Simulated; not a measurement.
**GeHO (quartet): one geometry, many settings at angle O2–Ge1–H3 = 114.5°**

Aim: run GeHO (quartet) at one geometry under a spread of methods and options, and see what each costs and gives.

Computed with an electronic-structure code, Gaussian basis. Level: the settings change from run to run.

30 further runs of the same task are left out: 15 for a known fault of the program, 12 that didn't finish, 3 set aside as unsound or not needed.

**1. The geometry**

The geometry derives from a PBE0/def2-TZVP stationary point (not a proven minimum). One angle is set to the value named; bond lengths are kept. No spin-orbit coupling is included. The filled d shell of Ge may be among the frozen orbitals whatever the setting's name suggests; the logs give the count.

3 atoms, charge 0, spin multiplicity 4.

Atoms are counted from 1 here; the program's logs count them from 0.

Bond lengths: Ge1–O2 1.855 Å, Ge1–H3 1.563 Å. Angles: O2–Ge1–H3 114.5°.

Geometry (Å):

```xyz
3
GeHO
Ge    0.0000   -0.0375    0.3220
O     0.0000    0.0862   -1.5290
H     0.0000    1.3375    1.0643
```

**2. MRCISD+Q(relaxed)(11,7)/STO-3G**

File in.yaml:

```yaml
crystal:
  periodic: [false, false, false]
  atoms:
    - {symbol: Ge, position_ang: [0.000000, -0.037540, 0.321995]}
    - {symbol: O, position_ang: [0.000000, 0.086176, -1.528961]}
    - {symbol: H, position_ang: [0.000000, 1.337542, 1.064259]}
basis:
  gaussian: {orbitals: STO-3G}
magnetization: {spin_polarized: false, initial_magnetization: 3}
hamiltonian: {pseudopotentials: {relativity: scalar}}
correlation: {method: fic_mrcisd_q_relaxed, electrons: all, active_space: {window: {electrons: 11, orbitals: 7}}}
```

Started as:

```
dft run in.yaml --threads 1 --pin off --events-out ev --progress --plain --max-ram 2393MiB
```

Output:

```text
Functional definition: HF
  name "HF"
  cite "Fock, Z. Phys. 61, 126 (1930) doi:10.1007/BF01340294"
  parent pbe
  exchange = exact_x
  correlation = 0
261 factors; integrals over basis functions are off by at most 2.6e-5 eV
mean field evaluation 1: about -58310.1388 eV, gradient 9.5e0 eV
mean field evaluation 2: about -58310.1700 eV, gradient 9.5e0 eV
mean field evaluation 4: about -58311.1705 eV, gradient 1.7e0 eV
mean field evaluation 8: about -58311.2146 eV, gradient 5.6e-2 eV
mean field evaluation 16: about -58311.2147 eV, gradient 2.9e-4 eV
mean field evaluation 32: about -58311.2202 eV, gradient 5.5e-4 eV
mean field evaluation 64: about -58311.2199 eV, gradient 4.2e-3 eV
mean field -58311.22023641 eV, -2142.8978189233 hartree, gradient 2.2e-6 eV, S^2 3.750000; 5 other end points of the search recorded, 0 dependent functions left out
reference -58311.22023641 eV, -2142.8978189233 hartree; 22, 19 occupied and 2, 5 virtual orbitals, 261 factors
state -58311.24586279 eV, -2142.8987606756 hartree
contracted CI cycle   1: correlation 0.00000000 eV, 0.0000000000 hartree, residual 7.21e0 eV
contracted CI cycle   2: correlation -1.34774143 eV, -0.0495285839 hartree, residual 2.59e0 eV
contracted CI cycle   3: correlation -1.48436491 eV, -0.0545494042 hartree, residual 7.22e-1 eV
contracted CI cycle   4: correlation -1.49575939 eV, -0.0549681438 hartree, residual 2.93e-1 eV
contracted CI cycle   5: correlation -1.49779309 eV, -0.0550428810 hartree, residual 1.16e-1 eV
contracted CI cycle   6: correlation -1.49811933 eV, -0.0550548699 hartree, residual 5.04e-2 eV
contracted CI cycle   7: correlation -1.49817812 eV, -0.0550570304 hartree, residual 2.23e-2 eV
contracted CI cycle   8: correlation -1.49819101 eV, -0.0550575042 hartree, residual 1.20e-2 eV
contracted CI cycle   9: correlation -1.49819475 eV, -0.0550576417 hartree, residual 5.66e-3 eV
contracted CI cycle  10: correlation -1.49819553 eV, -0.0550576702 hartree, residual 2.55e-3 eV
state -58311.24586279 eV, -2142.8987606756 hartree; corrected -58312.82567531 eV, -2142.9568177146 hartree
Total energy: -58312.82567531 eV, -2142.9568177146 hartree
Relativity: scalar
```

Wall time 1.9 s (1 thread of Arm Neoverse V1, shared host).

From the report: 20 determinants; active occupations 2.00, 2.00, 2.00, 2.00, 1.00, 1.00, 1.00.

**3. CCSDT on UHF/STO-3G**

File in.yaml:

```yaml
crystal:
  periodic: [false, false, false]
  atoms:
    - {symbol: Ge, position_ang: [0.000000, -0.037540, 0.321995]}
    - {symbol: O, position_ang: [0.000000, 0.086176, -1.528961]}
    - {symbol: H, position_ang: [0.000000, 1.337542, 1.064259]}
basis:
  gaussian: {orbitals: STO-3G}
magnetization: {spin_polarized: true, initial_magnetization: 3}
correlation: {method: ccsdt, electrons: outside_noble_gas}
scf: {omitted_lower_state_checks: [cluster_reference]}
```

The command is unchanged.

Output:

```text
Functional definition: HF
  name "HF"
  cite "Fock, Z. Phys. 61, 126 (1930) doi:10.1007/BF01340294"
  parent pbe
  exchange = exact_x
  correlation = 0
these checks for a lower state are left out or cut short: cluster_reference
314 factors; integrals over basis functions are off by at most 5.0e-8 eV
mean field evaluation 1: about -57852.0839 eV, gradient 4.8e0 eV
mean field evaluation 2: about -57852.1163 eV, gradient 4.8e0 eV
mean field evaluation 4: about -57852.7279 eV, gradient 1.6e0 eV
mean field evaluation 8: about -57852.9278 eV, gradient 1.1e-1 eV
mean field evaluation 16: about -57852.9171 eV, gradient 1.4e-1 eV
mean field evaluation 32: about -57852.9016 eV, gradient 9.2e-2 eV
mean field -57852.92817115 eV, -2126.0558961666 hartree, gradient 2.7e-6 eV, S^2 3.767998; 4 other end points of the search recorded, 0 dependent functions left out
15 core orbitals not correlated, not the lowest: weight in the atoms' cores, before any rotation towards them, 0.889 or more for the frozen orbitals, at most 0.110 for the correlated occupied ones
reference -57852.92817115 eV, -2126.0558961666 hartree; 7, 4 occupied and 2, 5 virtual orbitals, 314 factors
second order -0.88889162 eV of doubles, -0.00000000 eV of singles
cycle   1  -1.16410818 eV  change   -2.8e-1 eV  update   6.8e-2
cycle   2  -1.38609228 eV  change   -2.2e-1 eV  update   3.5e-2
cycle   3  -1.46109092 eV  change   -7.5e-2 eV  update   2.2e-2
cycle   4  -1.48745149 eV  change   -2.6e-2 eV  update   1.2e-2
cycle   5  -1.49851570 eV  change   -1.1e-2 eV  update   7.4e-3
cycle   6  -1.50495968 eV  change   -6.4e-3 eV  update   4.2e-3
cycle   7  -1.50377061 eV  change    1.2e-3 eV  update   1.6e-3
cycle   8  -1.50348676 eV  change    2.8e-4 eV  update   9.1e-4
cycle   9  -1.50473549 eV  change   -1.2e-3 eV  update   5.1e-4
cycle  10  -1.50435671 eV  change    3.8e-4 eV  update   3.1e-4
cycle  11  -1.50418590 eV  change    1.7e-4 eV  update   1.9e-4
cycle  12  -1.50417710 eV  change    8.8e-6 eV  update   9.5e-5
cycle  13  -1.50417616 eV  change    9.4e-7 eV  update   5.7e-5
cycle  14  -1.50423551 eV  change   -5.9e-5 eV  update   3.3e-5
cycle  15  -1.50425991 eV  change   -2.4e-5 eV  update   2.0e-5
cycle  16  -1.50424956 eV  change    1.0e-5 eV  update   1.3e-5
cycle  17  -1.50424874 eV  change    8.3e-7 eV  update   6.6e-6
cycle  18  -1.50424969 eV  change   -9.6e-7 eV  update   3.3e-6
cycle  19  -1.50425242 eV  change   -2.7e-6 eV  update   1.7e-6
cycle  20  -1.50425457 eV  change   -2.1e-6 eV  update   8.5e-7
cycle  21  -1.50425532 eV  change   -7.5e-7 eV  update   5.4e-7
Total energy: -57854.43242647 eV, -2126.1111765300 hartree
Checks for a lower state left out: cluster_reference
```

It took 0.6 s on 1 thread of Arm Neoverse V1, shared host.

From the report: ⟨S²⟩ of the determinant 3.768 (pure quartet: 3.75); correlation -1.5043 eV; T1 0.027; largest double amplitude 0.09.

**4. NEVPT2(5,4)/cc-pVDZ**

File in.yaml:

```yaml
crystal:
  periodic: [false, false, false]
  atoms:
    - {symbol: Ge, position_ang: [0.000000, -0.037540, 0.321995]}
    - {symbol: O, position_ang: [0.000000, 0.086176, -1.528961]}
    - {symbol: H, position_ang: [0.000000, 1.337542, 1.064259]}
basis:
  gaussian: {orbitals: cc-pVDZ, point_charges: [{charge: 1.00, position_ang: [3.999, 0.251, -0.724]}]}
magnetization: {spin_polarized: false, initial_magnetization: 3}
correlation: {method: sc_nevpt2, electrons: outside_noble_gas, active_space: {window: {electrons: 5, orbitals: 4}}}
```

Launched as before.

Output:

```text
Functional definition: HF
  name "HF"
  cite "Fock, Z. Phys. 61, 126 (1930) doi:10.1007/BF01340294"
  parent pbe
  exchange = exact_x
  correlation = 0
500 factors; integrals over basis functions are off by at most 1.2e-3 eV
mean field evaluation 1: about -58520.7690 eV, gradient 1.6e1 eV
mean field evaluation 2: about -58520.7844 eV, gradient 1.6e1 eV
mean field evaluation 4: about -58522.4903 eV, gradient 2.9e0 eV
mean field evaluation 8: about -58522.6444 eV, gradient 6.9e-1 eV
mean field evaluation 16: about -58522.6800 eV, gradient 1.8e-2 eV
mean field evaluation 32: about -58522.6799 eV, gradient 1.4e-1 eV
mean field evaluation 64: about -58521.6548 eV, gradient 1.4e1 eV
mean field -58522.68000952 eV, -2150.6688222526 hartree, gradient 2.8e-6 eV, S^2 3.750000; 6 other end points of the search recorded, 0 dependent functions left out
reference -58522.68000952 eV, -2150.6688222526 hartree; 22, 19 occupied and 24, 27 virtual orbitals, 500 factors
state -58522.68000952 eV, -2150.6688222526 hartree
state -58522.68000952 eV, -2150.6688222526 hartree; corrected -58528.21816029 eV, -2150.8723455395 hartree
WARN: 1 active orbitals are nearly empty or full. The corrections depend on them more than the energy does, and are more stable in an active space without them
Total energy: -58528.21816029 eV, -2150.8723455395 hartree
```

It took 4.9 s on 1 thread of Arm Neoverse V1, shared host.

From the report: 4 determinants; active occupations 2.00, 1.00, 1.00, 1.00. The report marks this result as in doubt.

**5. CCSDT(Q) on UHF/cc-pVDZ**

File in.yaml:

```yaml
crystal:
  periodic: [false, false, false]
  atoms:
    - {symbol: Ge, position_ang: [0.000000, -0.037540, 0.321995]}
    - {symbol: O, position_ang: [0.000000, 0.086176, -1.528961]}
    - {symbol: H, position_ang: [0.000000, 1.337542, 1.064259]}
basis:
  gaussian: {orbitals: cc-pVDZ}
magnetization: {spin_polarized: true, initial_magnetization: 3}
correlation: {method: ccsdt_q, electrons: outside_noble_gas}
scf: {lower_state_search: light}
```

The command is unchanged.

Output:

```text
Functional definition: HF
  name "HF"
  cite "Fock, Z. Phys. 61, 126 (1930) doi:10.1007/BF01340294"
  parent pbe
  exchange = exact_x
  correlation = 0
861 factors; integrals over basis functions are off by at most 1.4e-7 eV
mean field evaluation 1: about -58521.4064 eV, gradient 1.1e1 eV
mean field evaluation 2: about -58521.4402 eV, gradient 1.1e1 eV
mean field evaluation 4: about -58522.5475 eV, gradient 2.5e0 eV
mean field evaluation 8: about -58522.6682 eV, gradient 4.3e-1 eV
mean field evaluation 16: about -58522.6849 eV, gradient 8.2e-6 eV
mean field evaluation 32: about -58522.7513 eV, gradient 1.4e-4 eV
mean field evaluation 64: about -58516.3965 eV, gradient 1.5e1 eV
mean field evaluation 96: about -58522.7509 eV, gradient 3.5e-1 eV
mean field evaluation 128: about -58518.7177 eV, gradient 1.6e1 eV
mean field evaluation 160: about -58522.6300 eV, gradient 7.4e-1 eV
mean field evaluation 192: about -58513.8979 eV, gradient 1.2e1 eV
mean field evaluation 224: about -58519.7322 eV, gradient 1.9e0 eV
mean field evaluation 256: about -58519.2715 eV, gradient 2.5e-2 eV
mean field evaluation 288: about -58517.1236 eV, gradient 4.4e-3 eV
mean field evaluation 320: about -58514.6934 eV, gradient 2.3e1 eV
mean field evaluation 352: about -58518.5842 eV, gradient 4.4e0 eV
mean field evaluation 384: about -58516.7282 eV, gradient 3.4e-1 eV
mean field evaluation 416: about -58519.3892 eV, gradient 2.2e0 eV
mean field -58522.75133955 eV, -2150.6714435828 hartree, gradient 9.7e-7 eV, S^2 3.769159; 11 other end points of the search recorded, 0 dependent functions left out
determinant -58522.75133955 eV, -2150.6714435828 hartree, with singles and doubles -58528.89881921 eV, -2150.8973592936 hartree
determinant -58522.68489219 eV, -2150.6690016874 hartree, with singles and doubles -58528.80858198 eV, -2150.8940431363 hartree
determinant -58519.75239412 eV, -2150.5612343712 hartree, with singles and doubles -58525.49205033 eV, -2150.7721628465 hartree
determinant -58519.27153623 eV, -2150.5435631695 hartree, with singles and doubles -58525.69042354 eV, -2150.7794529274 hartree
determinant -58522.75133955 eV, -2150.6714435828 hartree, with singles and doubles -58528.90178866 eV, -2150.8974684187 hartree
determinant -58522.68489219 eV, -2150.6690016874 hartree, with singles and doubles -58528.81001722 eV, -2150.8940958807 hartree
15 core orbitals not correlated: weight in the atoms' cores, before any rotation towards them, 0.993 or more for the frozen orbitals, at most 0.007 for the correlated occupied ones
reference -58522.75133955 eV, -2150.6714435828 hartree; 7, 4 occupied and 24, 27 virtual orbitals, 861 factors
second order -5.42574312 eV of doubles, -0.00000000 eV of singles
cycle   1  -5.85701704 eV  change   -4.3e-1 eV  update   8.0e-2
cycle   2  -6.11352806 eV  change   -2.6e-1 eV  update   3.9e-2
cycle   3  -6.30523679 eV  change   -1.9e-1 eV  update   2.8e-2
cycle   4  -6.31150841 eV  change   -6.3e-3 eV  update   1.2e-2
cycle   5  -6.31148668 eV  change    2.2e-5 eV  update   8.5e-3
cycle   6  -6.32021207 eV  change   -8.7e-3 eV  update   4.5e-3
cycle   7  -6.32377425 eV  change   -3.6e-3 eV  update   2.9e-3
cycle   8  -6.32311949 eV  change    6.5e-4 eV  update   1.5e-3
cycle   9  -6.32370499 eV  change   -5.9e-4 eV  update   8.9e-4
cycle  10  -6.32403913 eV  change   -3.3e-4 eV  update   5.3e-4
cycle  11  -6.32396745 eV  change    7.2e-5 eV  update   3.6e-4
cycle  12  -6.32407209 eV  change   -1.0e-4 eV  update   2.6e-4
cycle  13  -6.32410571 eV  change   -3.4e-5 eV  update   1.7e-4
cycle  14  -6.32409221 eV  change    1.4e-5 eV  update   1.1e-4
cycle  15  -6.32419724 eV  change   -1.1e-4 eV  update   6.8e-5
cycle  16  -6.32424095 eV  change   -4.4e-5 eV  update   4.3e-5
cycle  17  -6.32425431 eV  change   -1.3e-5 eV  update   2.9e-5
cycle  18  -6.32426402 eV  change   -9.7e-6 eV  update   2.1e-5
cycle  19  -6.32426408 eV  change   -6.2e-8 eV  update   1.3e-5
cycle  20  -6.32426549 eV  change   -1.4e-6 eV  update   8.3e-6
cycle  21  -6.32427155 eV  change   -6.1e-6 eV  update   5.0e-6
cycle  22  -6.32427392 eV  change   -2.4e-6 eV  update   3.4e-6
cycle  23  -6.32427450 eV  change   -5.8e-7 eV  update   2.2e-6
cycle  24  -6.32427493 eV  change   -4.3e-7 eV  update   1.5e-6
cycle  25  -6.32427469 eV  change    2.4e-7 eV  update   1.0e-6
perturbative correction -0.01553796 eV, -0.0005710097 hartree
Total energy: -58529.09115220 eV, -2150.9044274005 hartree
```

Wall time 23 s (1 thread of Arm Neoverse V1, shared host).

From the report: ⟨S²⟩ of the determinant 3.769 (pure quartet: 3.75); correlation -6.3398 eV; T1 0.025; largest double amplitude 0.04.

**6. CCSDT on UHF/cc-pVDZ**

in.yaml: that of step 5 with these lines changed.

```diff
@@ -9,3 +9,3 @@
 magnetization: {spin_polarized: true, initial_magnetization: 3}
-correlation: {method: ccsdt_q, electrons: outside_noble_gas}
-scf: {lower_state_search: light}
+correlation: {method: ccsdt, electrons: outside_noble_gas}
+scf: {lower_state_search: full}
```

The command is unchanged.

Output:

```text
Functional definition: HF
  name "HF"
  cite "Fock, Z. Phys. 61, 126 (1930) doi:10.1007/BF01340294"
  parent pbe
  exchange = exact_x
  correlation = 0
861 factors; integrals over basis functions are off by at most 1.4e-7 eV
mean field evaluation 1: about -58521.4064 eV, gradient 1.1e1 eV
mean field evaluation 2: about -58521.4402 eV, gradient 1.1e1 eV
mean field evaluation 4: about -58522.5475 eV, gradient 2.5e0 eV
mean field evaluation 8: about -58522.6682 eV, gradient 4.3e-1 eV
mean field evaluation 16: about -58522.6849 eV, gradient 8.2e-6 eV
mean field evaluation 32: about -58522.7513 eV, gradient 1.4e-4 eV
mean field evaluation 64: about -58516.3965 eV, gradient 1.5e1 eV
mean field evaluation 96: about -58522.7509 eV, gradient 3.5e-1 eV
mean field evaluation 128: about -58518.7177 eV, gradient 1.6e1 eV
mean field evaluation 160: about -58522.3721 eV, gradient 5.9e0 eV
mean field evaluation 192: about -58518.0565 eV, gradient 1.3e1 eV
mean field evaluation 224: about -58522.6849 eV, gradient 3.1e-5 eV
mean field evaluation 256: about -58519.0860 eV, gradient 1.6e-2 eV
mean field evaluation 288: about -58517.3742 eV, gradient 1.8e1 eV
mean field evaluation 320: about -58522.6849 eV, gradient 2.7e-4 eV
mean field evaluation 352: about -58522.7509 eV, gradient 1.1e-1 eV
mean field evaluation 384: about -58519.7524 eV, gradient 1.1e-2 eV
mean field evaluation 416: about -58517.3846 eV, gradient 1.6e0 eV
mean field evaluation 448: about -58519.0857 eV, gradient 6.1e-2 eV
mean field evaluation 480: about -58522.6065 eV, gradient 2.2e0 eV
mean field evaluation 512: about -58514.7036 eV, gradient 1.0e1 eV
mean field evaluation 544: about -58516.7634 eV, gradient 3.1e-3 eV
mean field evaluation 576: about -58519.2714 eV, gradient 3.2e-2 eV
mean field -58522.75133955 eV, -2150.6714435828 hartree, gradient 9.7e-7 eV, S^2 3.769159; 18 other end points of the search recorded, 0 dependent functions left out
determinant -58522.75133955 eV, -2150.6714435828 hartree, with singles and doubles -58528.89881921 eV, -2150.8973592936 hartree
determinant -58522.68489219 eV, -2150.6690016874 hartree, with singles and doubles -58528.80858198 eV, -2150.8940431363 hartree
determinant -58519.75239412 eV, -2150.5612343712 hartree, with singles and doubles -58525.49205033 eV, -2150.7721628465 hartree
determinant -58519.27153623 eV, -2150.5435631695 hartree, with singles and doubles -58525.69042354 eV, -2150.7794529274 hartree
determinant -58522.75133955 eV, -2150.6714435828 hartree, with singles and doubles -58528.90178866 eV, -2150.8974684187 hartree
determinant -58522.68489219 eV, -2150.6690016874 hartree, with singles and doubles -58528.81001722 eV, -2150.8940958807 hartree
15 core orbitals not correlated: weight in the atoms' cores, before any rotation towards them, 0.993 or more for the frozen orbitals, at most 0.007 for the correlated occupied ones
reference -58522.75133955 eV, -2150.6714435828 hartree; 7, 4 occupied and 24, 27 virtual orbitals, 861 factors
second order -5.42574312 eV of doubles, -0.00000000 eV of singles
cycle   1  -5.85701704 eV  change   -4.3e-1 eV  update   8.0e-2
cycle   2  -6.11352806 eV  change   -2.6e-1 eV  update   3.9e-2
cycle   3  -6.30523679 eV  change   -1.9e-1 eV  update   2.8e-2
cycle   4  -6.31150841 eV  change   -6.3e-3 eV  update   1.2e-2
cycle   5  -6.31148668 eV  change    2.2e-5 eV  update   8.5e-3
cycle   6  -6.32021207 eV  change   -8.7e-3 eV  update   4.5e-3
cycle   7  -6.32377425 eV  change   -3.6e-3 eV  update   2.9e-3
cycle   8  -6.32311949 eV  change    6.5e-4 eV  update   1.5e-3
cycle   9  -6.32370499 eV  change   -5.9e-4 eV  update   8.9e-4
cycle  10  -6.32403913 eV  change   -3.3e-4 eV  update   5.3e-4
cycle  11  -6.32396745 eV  change    7.2e-5 eV  update   3.6e-4
cycle  12  -6.32407209 eV  change   -1.0e-4 eV  update   2.6e-4
cycle  13  -6.32410571 eV  change   -3.4e-5 eV  update   1.7e-4
cycle  14  -6.32409221 eV  change    1.4e-5 eV  update   1.1e-4
cycle  15  -6.32419724 eV  change   -1.1e-4 eV  update   6.8e-5
cycle  16  -6.32424095 eV  change   -4.4e-5 eV  update   4.3e-5
cycle  17  -6.32425431 eV  change   -1.3e-5 eV  update   2.9e-5
cycle  18  -6.32426402 eV  change   -9.7e-6 eV  update   2.1e-5
cycle  19  -6.32426408 eV  change   -6.2e-8 eV  update   1.3e-5
cycle  20  -6.32426549 eV  change   -1.4e-6 eV  update   8.3e-6
cycle  21  -6.32427155 eV  change   -6.1e-6 eV  update   5.0e-6
cycle  22  -6.32427392 eV  change   -2.4e-6 eV  update   3.4e-6
cycle  23  -6.32427450 eV  change   -5.8e-7 eV  update   2.2e-6
cycle  24  -6.32427493 eV  change   -4.3e-7 eV  update   1.5e-6
cycle  25  -6.32427469 eV  change    2.4e-7 eV  update   1.0e-6
Total energy: -58529.07561423 eV, -2150.9038563908 hartree
```

Wall time 19 s (1 thread of Arm Neoverse V1, shared host).

From the report: ⟨S²⟩ of the determinant 3.769 (pure quartet: 3.75); correlation -6.3243 eV; T1 0.025; largest double amplitude 0.04.

**7. CASCI(5,5)/cc-pVDZ**

File in.yaml:

```yaml
crystal:
  periodic: [false, false, false]
  atoms:
    - {symbol: Ge, position_ang: [0.000000, -0.037540, 0.321995]}
    - {symbol: O, position_ang: [0.000000, 0.086176, -1.528961]}
    - {symbol: H, position_ang: [0.000000, 1.337542, 1.064259]}
basis:
  gaussian: {orbitals: cc-pVDZ}
magnetization: {spin_polarized: false, initial_magnetization: 3}
correlation: {active_space: {window: {electrons: 5, orbitals: 5}, fixed_orbitals: true, states: [{multiplicity: 4, weights: [1, 1, 1, 1]}]}}
```

The command is unchanged.

Output:

```text
Functional definition: HF
  name "HF"
  cite "Fock, Z. Phys. 61, 126 (1930) doi:10.1007/BF01340294"
  parent pbe
  exchange = exact_x
  correlation = 0
861 factors; integrals over basis functions are off by at most 1.4e-7 eV
mean field evaluation 1: about -58520.6774 eV, gradient 1.6e1 eV
mean field evaluation 2: about -58520.7024 eV, gradient 1.6e1 eV
mean field evaluation 4: about -58522.3232 eV, gradient 2.9e0 eV
mean field evaluation 8: about -58522.4670 eV, gradient 6.5e-1 eV
mean field evaluation 16: about -58522.4967 eV, gradient 4.7e-5 eV
mean field evaluation 32: about -58522.5499 eV, gradient 1.9e-2 eV
mean field evaluation 64: about -58522.5498 eV, gradient 9.8e-2 eV
mean field -58522.54985489 eV, -2150.6640391584 hartree, gradient 2.0e-6 eV, S^2 3.750000; 7 other end points of the search recorded, 0 dependent functions left out
reference -58522.54985489 eV, -2150.6640391584 hartree; 22, 19 occupied and 24, 27 virtual orbitals, 861 factors
state -58522.57801389 eV, -2150.6650739823 hartree
state -58520.23871309 eV, -2150.5791062636 hartree
state -58518.24223572 eV, -2150.5057370735 hartree
state -58516.84901477 eV, -2150.4545371481 hartree
Total energy: -58519.47699437 eV, -2150.5511136169 hartree
```

Run time: 2.6 s. Hardware: 1 thread of Arm Neoverse V1, shared host.

From the report: 13 determinants; active occupations (of the averaged states) 1.50, 1.25, 1.23, 0.75, 0.27.

[end of part 1 of 2]
